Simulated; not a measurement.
**Molecular dynamics of Li7Ca4Si4**

The input (input.yaml):

```yaml
crystal:
  lattice:
    - [6.671036, 0.0, 0.0]
    - [0.0, 6.671036, 0.0]
    - [0.0, 0.0, 6.671036]
  atoms:
    - { symbol: Li, position: [0.37188477, -0.18610039, 0.18692257] }
    - { symbol: Li, position: [0.37756879, 0.39770173, 0.74738033] }
    - { symbol: Ca, position: [0.41718656, 0.42621322, 0.12160255] }
    - { symbol: Si, position: [0.15999142, 0.12119561, -0.12794113] }
    - { symbol: Li, position: [0.19401792, 0.26606825, 0.44260704] }
    - { symbol: Ca, position: [-0.26460282, -0.24789644, 0.61507984] }
    - { symbol: Si, position: [0.17900994, 0.71783289, -0.10786092] }
    - { symbol: Li, position: [0.95765139, 0.35080919, 0.71513474] }
    - { symbol: Li, position: [0.03947795, 1.01840066, 0.49126097] }
    - { symbol: Ca, position: [-0.07378347, 0.43966063, 0.14783575] }
    - { symbol: Si, position: [0.66190178, 0.15988198, 0.8142649] }
    - { symbol: Li, position: [0.39419934, 0.92156409, 0.66935474] }
    - { symbol: Li, position: [0.60776373, 0.24940064, 0.47012298] }
    - { symbol: Ca, position: [0.82047441, -0.06161465, 0.09127541] }
    - { symbol: Si, position: [0.21880403, 0.69153834, 0.46280579] }
basis:
  ecutwfc: 420.0
kpoints:
  mp_grid: { grid: [1, 1, 1] }
hamiltonian:
  xc: pbe
  dispersion: d3bj
scf:
  occupations: { method: fermi_dirac, width: 0.05 }
  lower_state_search: "off"
md:
  timestep: 1
  n_steps: 400
  ensemble: nvt_langevin
  temperature: 2400.0
  initial_velocities: maxwell_boltzmann
  seed: 609401
  friction: 0.05
```

Run as:

```bash
$ dft run input.yaml --threads 1 --pin off --max-ram 3072MiB --backend cpu --events-out ev --progress --plain --runs-dir out
```

It goes on from the last frame of an earlier run, with new velocities.

Output, in part (step lines):

```
md step     0: t =     0.00 fs  T =  2240.0 K  F+E_penalty+E_count = -11247.86862634 eV  E_kin = 4.343136 eV  (9 SCF iters)
md step     1: t =     1.00 fs  T =  2104.1 K  F+E_penalty+E_count = -11247.81961203 eV  E_kin = 4.079660 eV  (7 SCF iters)
md step     2: t =     2.00 fs  T =  2000.1 K  F+E_penalty+E_count = -11247.77634422 eV  E_kin = 3.878048 eV  (7 SCF iters)
md step     3: t =     3.00 fs  T =  2067.3 K  F+E_penalty+E_count = -11247.72938743 eV  E_kin = 4.008276 eV  (7 SCF iters)
md step     4: t =     4.00 fs  T =  1768.6 K  F+E_penalty+E_count = -11247.67723650 eV  E_kin = 3.429120 eV  (8 SCF iters)
md step     5: t =     5.00 fs  T =  1735.8 K  F+E_penalty+E_count = -11247.62025857 eV  E_kin = 3.365597 eV  (6 SCF iters)
md step     6: t =     6.00 fs  T =  1440.3 K  F+E_penalty+E_count = -11247.54525862 eV  E_kin = 2.792572 eV  (6 SCF iters)
md step     7: t =     7.00 fs  T =  1443.9 K  F+E_penalty+E_count = -11247.47708933 eV  E_kin = 2.799636 eV  (5 SCF iters)
[... lines left out ...]
md step   399: t =   399.00 fs  T =  1792.9 K  F+E_penalty+E_count = -11245.85332954 eV  E_kin = 3.476216 eV  (6 SCF iters)
md step   400: t =   400.00 fs  T =  1597.0 K  F+E_penalty+E_count = -11245.84710039 eV  E_kin = 3.096428 eV  (7 SCF iters)
```

The steps, from the saved trajectory:

| time (fs) | T (K) | potential energy less start (eV) |
| --- | --- | --- |
| 0.0 | 2240 | 0.000 |
| 13.0 | 2059 | 0.554 |
| 26.0 | 2639 | 0.254 |
| 39.0 | 2519 | 0.240 |
| 52.0 | 2425 | 0.516 |
| 65.0 | 2027 | 0.084 |
| 78.0 | 2669 | 0.344 |
| 91.0 | 2745 | 0.043 |
| 104.0 | 2194 | 0.149 |
| 117.0 | 2991 | 1.000 |
| 130.0 | 2186 | 1.843 |
| 143.0 | 3231 | 0.481 |
| 156.0 | 1524 | 1.374 |
| 169.0 | 2791 | 0.277 |
| 182.0 | 1656 | 1.842 |
| 195.0 | 2429 | 0.780 |
| 208.0 | 3521 | 1.227 |
| 221.0 | 3231 | 2.072 |
| 234.0 | 3326 | -1.080 |
| 247.0 | 1796 | -0.559 |
| 260.0 | 1499 | 0.251 |
| 273.0 | 1354 | 1.739 |
| 286.0 | 2558 | 0.719 |
| 299.0 | 2786 | -0.288 |
| 312.0 | 2828 | -0.090 |
| 325.0 | 1637 | 0.330 |
| 338.0 | 2358 | 0.832 |
| 351.0 | 2253 | 1.700 |
| 364.0 | 2831 | 1.340 |
| 377.0 | 1840 | 1.864 |
| 390.0 | 2295 | 1.871 |

The run went to its last step. A run of 0.4 ps of so small a system gives no equilibrium averages. Limits of this set-up: coarse k mesh, odd electron count without spin.

Mean squared displacements from the first frame to the last, about the centre of mass: Li 1.84 Å², Ca 1.05 Å², Si 0.38 Å².

Last frame:

```xyz
15
Lattice="6.6710 0.0000 0.0000 0.0000 6.6710 0.0000 0.0000 0.0000 6.6710" Properties=species:S:1:pos:R:3
Li 3.137 -1.465 0.567
Li 2.126 2.671 3.379
Ca 2.509 2.540 0.367
Si 1.505 0.326 -0.754
Li 1.767 0.391 1.389
Ca -1.406 -2.914 3.560
Si 0.905 4.709 -0.937
Li 6.035 1.490 4.203
Li -0.745 6.146 4.428
Ca -0.874 3.182 0.496
Si 3.965 0.554 6.116
Li 3.064 4.825 4.738
Li 3.459 0.753 3.817
Ca 5.639 -0.068 1.817
Si 1.302 4.797 2.747
```

The run took 6.4 min on 1 thread of Arm Neoverse V2, on a shared host, peak memory 0.37 GiB.
